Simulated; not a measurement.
# Excited configurations of V³⁺

How tightly is the outer electron of V³⁺ held in higher orbitals? Ground state, ion and excited configurations are run in turn.

Method: non-relativistic Kohn-Sham, PBEsol, spin-unpolarised, spherical densities, point nucleus. Code: a radial shooting solver on a logarithmic mesh, Libxc functionals.

## (1) The atom as given

- element: vanadium (Z = 23)
- charge: +3
- electrons: 20
- configuration: [Ar] 3d2

The outer shells:

V³⁺
```
[Ar] core
3d [↑ ][↑ ][  ][  ][  ]
```

## (2) Ground configuration: [Ar] 3d2

Settings of this run:

```text
Z 23
configuration [Ar] 3d2
relativity non-relativistic
functional pbe_sol,pbe_sol
spin unpolarised
nucleus point
```

## (3) The ion: [Ar] 3d1

Settings of this run:

```text
Z 23
configuration [Ar] 3d1
relativity non-relativistic
functional pbe_sol,pbe_sol
spin unpolarised
nucleus point
```

## (4) Outer electron in 4s: [Ar] 3d1 4s1

Settings of this run:

```text
Z 23
configuration [Ar] 3d1 4s1
relativity non-relativistic
functional pbe_sol,pbe_sol
spin unpolarised
nucleus point
```

## (5) Outer electron in 4p: [Ar] 3d1 4p1

Settings of this run:

```text
Z 23
configuration [Ar] 3d1 4p1
relativity non-relativistic
functional pbe_sol,pbe_sol
spin unpolarised
nucleus point
```

## (6) Outer electron in 4f: [Ar] 3d1 4f1

Settings of this run:

```text
Z 23
configuration [Ar] 3d1 4f1
relativity non-relativistic
functional pbe_sol,pbe_sol
spin unpolarised
nucleus point
```

## (7) Outer electron in 5s: [Ar] 3d1 5s1

Settings of this run:

```text
Z 23
configuration [Ar] 3d1 5s1
relativity non-relativistic
functional pbe_sol,pbe_sol
spin unpolarised
nucleus point
```

## (8) Outer electron in 5p: [Ar] 3d1 5p1

Settings of this run:

```text
Z 23
configuration [Ar] 3d1 5p1
relativity non-relativistic
functional pbe_sol,pbe_sol
spin unpolarised
nucleus point
```

## (9) Outer electron in 5f: [Ar] 3d1 5f1

Settings of this run:

```text
Z 23
configuration [Ar] 3d1 5f1
relativity non-relativistic
functional pbe_sol,pbe_sol
spin unpolarised
nucleus point
```

## (10) Outer electron in 6p: [Ar] 3d1 6p1

Settings of this run:

```text
Z 23
configuration [Ar] 3d1 6p1
relativity non-relativistic
functional pbe_sol,pbe_sol
spin unpolarised
nucleus point
```

## (11) Outer electron in 6d: [Ar] 3d1 6d1

Settings of this run:

```text
Z 23
configuration [Ar] 3d1 6d1
relativity non-relativistic
functional pbe_sol,pbe_sol
spin unpolarised
nucleus point
```

## (12) Outer electron in 6f: [Ar] 3d1 6f1

Settings of this run:

```text
Z 23
configuration [Ar] 3d1 6f1
relativity non-relativistic
functional pbe_sol,pbe_sol
spin unpolarised
nucleus point
```

## (13) Outer electron in 7s: [Ar] 3d1 7s1

Settings of this run:

```text
Z 23
configuration [Ar] 3d1 7s1
relativity non-relativistic
functional pbe_sol,pbe_sol
spin unpolarised
nucleus point
```

## (14) Outer electron in 7d: [Ar] 3d1 7d1

Settings of this run:

```text
Z 23
configuration [Ar] 3d1 7d1
relativity non-relativistic
functional pbe_sol,pbe_sol
spin unpolarised
nucleus point
```

## (15) Outer electron in 7f: [Ar] 3d1 7f1

Settings of this run:

```text
Z 23
configuration [Ar] 3d1 7f1
relativity non-relativistic
functional pbe_sol,pbe_sol
spin unpolarised
nucleus point
```

Before running it: what results should come out? Wanted: for each run, outer orbital; excitation; binding; n*; quantum defect; <r>.

As calculated:

```csv
outer orbital,excitation (eV),binding (eV),n*,quantum defect,<r> (bohr)
4s,11.729,34.337,2.518,1.482,2.443
4p,17.814,28.252,2.776,1.224,2.736
4f,32.201,13.865,3.962,0.038,4.311
5s,28.370,17.696,3.507,1.493,4.704
5p,30.682,15.384,3.762,1.238,5.185
5f,36.875,9.191,4.867,0.133,7.428
6p,36.374,9.692,4.739,1.261,8.343
6d,38.168,7.897,5.250,0.750,9.802
6f,39.592,6.474,5.799,0.201,11.29
7s,38.756,7.309,5.457,1.543,11.37
7d,40.428,5.638,6.214,0.786,14.05
7f,41.282,4.784,6.746,0.254,15.89
```

In words: Binding is E(ion) − E, and n* = 4/√(2·binding) in atomic units. The Δ-SCF energy to the ion that was run is 46.066 eV (NIST's first ionisation energy, to the ion's ground state: 46.709 eV, measured). Mean quantum defects: s 1.51, p 1.24, f 0.16, d 0.77. They fall with l, since high-l orbitals stay out of the core. Self-interaction in the functional shifts them, so they are the method's values and not measured ones. Spin polarisation and multiplet splitting are left out, so open shells lie too high by an amount that depends on their filling.

**Sources of the measured values.**

From NIST: ionisation energy of V³⁺ 46.709 ± 0.005 eV.

Timing: 14 timed runs behind this took 0.06 to 0.09 s of wall time each (median 0.08 s), on one thread (processor not recorded).
